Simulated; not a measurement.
**Ge (Ia-3): relaxation of cell and ions**

What cell does Ge (Ia-3) relax to? Wanted for Ge (Ia-3): a relaxation of cell and ions.

Computed with the Python package of the program. Level of theory: DFT PBE, plane waves, PAW.

### Step 1. The structure

It takes space group Ia-3 (No. 206, cubic). Conventional cell: a = 6.968 Å, b = 6.968 Å, c = 6.968 Å, α = 90.00°, β = 90.00°, γ = 90.00°. Around Ge (site symmetry 3) lie 4 Ge at 2.43 to 2.51 Å.

The script holds or builds the structure itself.

### Step 2. The script

The input, vcrelax_ge.py:

```python
import argparse

import dft as az
from ase.data import atomic_numbers
import matplotlib.pyplot as plt
import numpy as np
import spglib

parser = argparse.ArgumentParser(description="Variable-cell relaxation of Ge.")
parser.add_argument("--filling", default="fermi_dirac", help="how the bands are filled")
parser.add_argument("--cutoff", type=float, required=True, help="plane-wave cutoff (eV)")
parser.add_argument("--functional", required=True, help="exchange-correlation functional")
args = parser.parse_args()

def edges_and_angles(cell):
    cell = np.asarray(cell)
    a, b, c = np.linalg.norm(cell, axis=1)
    cosines = cell[1] @ cell[2] / (b * c), cell[0] @ cell[2] / (a * c), cell[0] @ cell[1] / (a * b)
    return (a, b, c, *np.degrees(np.arccos(cosines)))

structure = (
    az.Lattice.from_parameters(6.03476, 6.03476, 6.03476, alpha=109.47122, beta=109.47122, gamma=109.47122)
    .atom("Ge", (0.5, 0.0, 0.79889908))
    .atom("Ge", (0.79889908, 0.5, 0.0))
    .atom("Ge", (0.0, 0.79889908, 0.5))
    .atom("Ge", (0.70110092, 0.70110092, 0.70110092))
    .atom("Ge", (0.5, 0.0, 0.20110092))
    .atom("Ge", (0.20110092, 0.5, 0.0))
    .atom("Ge", (0.0, 0.20110092, 0.5))
    .atom("Ge", (0.29889908, 0.29889908, 0.29889908))
)

calculation = (
    structure.calculation()
    .occupations(args.filling)
    .kpoints(5)
    .basis(args.cutoff)
    .functional(args.functional)
    .relax(fix_cell=["angles"])
    .density_of_states(method="smearing", broadening_width=0.2, nscf_kmesh_spacing=0.2)
    .band_table()
)
steps = []


def collect(event):
    if event["event"] == "relax_step":
        steps.append(event["data"])


res = calculation.session().plan().execute(on_event=collect)
r = res.report
print("step   energy (eV)     max comp. (eV/A)   P (GPa)  SCF")
for s in steps:
    print(f"{s['step']:4d} {s['lagrangian_ev']:15.5f} {s['allowed_force_max_ev_ang']:12.4f} {s['pressure_gpa']:10.3f} {s['n_scf']:5d}")

first, last = steps[0], steps[-1]
symbols = [site.symbol for site in res.lattice.sites]
print(f"energy gained {first['lagrangian_ev'] - last['lagrangian_ev']:.4f} eV in {len(steps) - 1} steps")
for label, vectors in (("before", first["cell_ang"]), ("after", res.lattice.cell_ang)):
    print(label, "a b c (A) {:.4f} {:.4f} {:.4f}  angles {:.2f} {:.2f} {:.2f}".format(*edges_and_angles(vectors)), f" V = {abs(np.linalg.det(vectors)):.3f} A^3")
print("final stress xx yy zz (GPa, compression positive):", np.round(np.diag(r["stress_gpa"]), 3) + 0.0)

fig, (top, bottom) = plt.subplots(2, 1, sharex=True, figsize=(4.5, 4))
top.plot([s["lagrangian_ev"] - last["lagrangian_ev"] for s in steps], "o-")
top.set_ylabel("E - E(final) (eV)")
bottom.semilogy([max(s["allowed_force_max_ev_ang"], 1e-6) for s in steps], "s-")
bottom.set(xlabel="step", ylabel="largest force (eV/A)")
fig.tight_layout()
fig.savefig("relax.png", dpi=100)

fractions = [site.position_frac for site in res.lattice.sites]
numbers = [atomic_numbers[s] for s in symbols]
for tolerance in (1e-3, 1e-2, 1e-1):
    print(f"space group at {tolerance} A:", spglib.get_spacegroup((res.lattice.cell_ang, fractions, numbers), symprec=tolerance))

print(f"free energy      {r['free_energy_ev']:.5f} eV")
print(f"per atom         {r['free_energy_ev'] / len(res.lattice.sites):.5f} eV")
print(f"SCF iterations   {r['n_iterations']}  (converged: {r['converged']})")

dos = res.density_of_states()
energy = np.asarray(dos.energies_ev) - dos.fermi_ev
top = min(levels[-1] for levels in r["eigenvalues_ev"]) - dos.fermi_ev  # the computed bands end here
fig, ax = plt.subplots(figsize=(5, 3.2))
for spin, channel in enumerate(dos.channels):
    ax.plot(energy, (-1) ** spin * np.asarray(channel.g_bin_mean_per_ev), lw=1)
ax.axvline(0, color="k", ls=":")
ax.set(xlim=(-8, min(6, top)), xlabel="E - E_F (eV)", ylabel="states/eV", title="Ge")
fig.tight_layout()
fig.savefig("dos.png", dpi=100)
print("states below E_F:", round(float(np.interp(0.0, energy, dos.spin_summed_integrated)), 3))

used = r["setup"]
print("cutoffs (eV):", used["ecut_ev"], used["ecutrho_ev"], " FFT grid:", used["fft_dense"])
print("cell volume {:.3f} A^3, {} symmetry operations".format(used["cell_volume_ang3"], used["n_sym_ops"]))
```

### Step 3. Running it

Command:

```console
python vcrelax_ge.py --cutoff 450.0 --functional pbe
```

Standard output:

```text
DeckWarning: crystal.symmetry: narrowed to the stabiliser of the fixed cell quantities (relax.cell.fix) — unitary ops 24 → 6. The narrowing is safe, since a smaller group never makes results wrong: the run goes on under it, on as many k-points as the starting group would need, or more. Excluded: 18 operations that would move a fixed cell quantity at a test strain (relax.cell.fix fixes alpha, beta, gamma). The cell can leave their symmetry as it relaxes.
step   energy (eV)     max comp. (eV/A)   P (GPa)  SCF
   1    -34358.69049       0.2634      2.802     6
   2    -34358.75317       0.0636      0.299     5
   3    -34358.75466       0.0102      0.019     5
   4    -34358.75469       0.0000     -0.001     5
   5    -34358.75590       0.0000     -0.002     7
energy gained 0.0654 eV in 4 steps
before a b c (A) 6.0348 6.0348 6.0348  angles 109.47 109.47 109.47  V = 169.184 A^3
after a b c (A) 6.1121 6.1121 6.1121  angles 109.47 109.47 109.47  V = 175.769 A^3
final stress xx yy zz (GPa, compression positive): [-0.002 -0.002 -0.002]
space group at 0.001 A: Ia-3 (206)
space group at 0.01 A: Ia-3 (206)
space group at 0.1 A: Ia-3 (206)
free energy      -34358.75590 eV
per atom         -4294.84449 eV
SCF iterations   7  (converged: True)
states below E_F: 111.975
cutoffs (eV): 450.0 1800.0  FFT grid: [45, 45, 45]
cell volume 175.769 A^3, 6 symmetry operations
```

(Warnings from the package without file and line.)

Run time: 1.8 min. Hardware: 1 thread of Arm Neoverse V1, shared host; peak memory 0.74 GiB.

### Step 4. The run's own record

From the engine's report, whether the script printed it or not:

```tsv
item	value
SCF cycles in all	28
k-points solved	23
plane waves	3805
bands	68
valence electrons	112
free energy (eV)	-34358.75590
Fermi level (eV)	8.821
lowest empty less highest filled level on the mesh, by band count (eV)	-0.168
pressure (GPa; positive when compressed)	0.00
```

### Step 5. Path of the relaxation

The steps of the relaxation:

| step | energy from step 1 (eV/cell) | largest force component (eV/Å) | pressure (GPa) | volume (Å³) |
| --- | --- | --- | --- | --- |
| 1 | 0.0000 | 0.2634 | 2.80 | 169.18 |
| 2 | -0.0627 | 0.0636 | 0.30 | 175.18 |
| 3 | -0.0642 | 0.0102 | 0.02 | 175.76 |
| 4 | -0.0642 | 0.0000 | 0.00 | 175.77 |
| 5 | -0.0654 | 0.0000 | 0.00 | 175.77 |

Step 1 is the start. Step 5 repeats the geometry before it on a plane-wave basis chosen anew for that cell, so its energy need not be comparable with the rows above.

Lengths and angles in the start's conventional setting:

|  | before | after | change |
| --- | --- | --- | --- |
| a (Å) | 6.968 | 7.058 | +1.3 % |
| b (Å) | 6.968 | 7.058 | +1.3 % |
| c (Å) | 6.968 | 7.058 | +1.3 % |
| volume (Å³/atom) | 21.15 | 21.97 | +3.9 % |
| shortest distance (Å) | 2.427 | 2.478 | +2.1 % |
| space group (0.01 Å) | Ia-3 | Ia-3 | same |

### Step 6. Outcome

| quantity | value |
| --- | --- |
| free energy | -34358.7559 eV (-4294.8445 eV/atom) |
| moves of the relaxation | 3 |
| energy gained (ahead of the last change of basis) | 8.0 meV/atom |
| last largest force component | 0.0000 eV/Å |
| relaxed conventional cell | a = 7.058 Å, b = 7.058 Å, c = 7.058 Å, α = 90.00°, β = 90.00°, γ = 90.00° |
| space group at the end | Ia-3 |

In words: Over 3 moves the cell grew by 3.9 % in volume, and the space group stayed Ia-3. The count of states below the Fermi level is interpolated on the energy grid. For a metal this k-point mesh is coarse: on a finer one energies can move by several to tens of meV an atom and pressures by half a GPa or more, differences at one mesh by less. Energies along a relaxation are free energies. Rows at an unchanged volume are solved on a plane-wave basis chosen afresh for that cell, so the energy jumps there and such rows are no steps of the walk. Edges and angles that the script prints are those of the cell as typed, here a primitive one. This isn't the structure that Ge takes at ambient conditions. The computed bands are complete only to about 4.4 eV above the Fermi level; beyond that the density of states is undercounted.
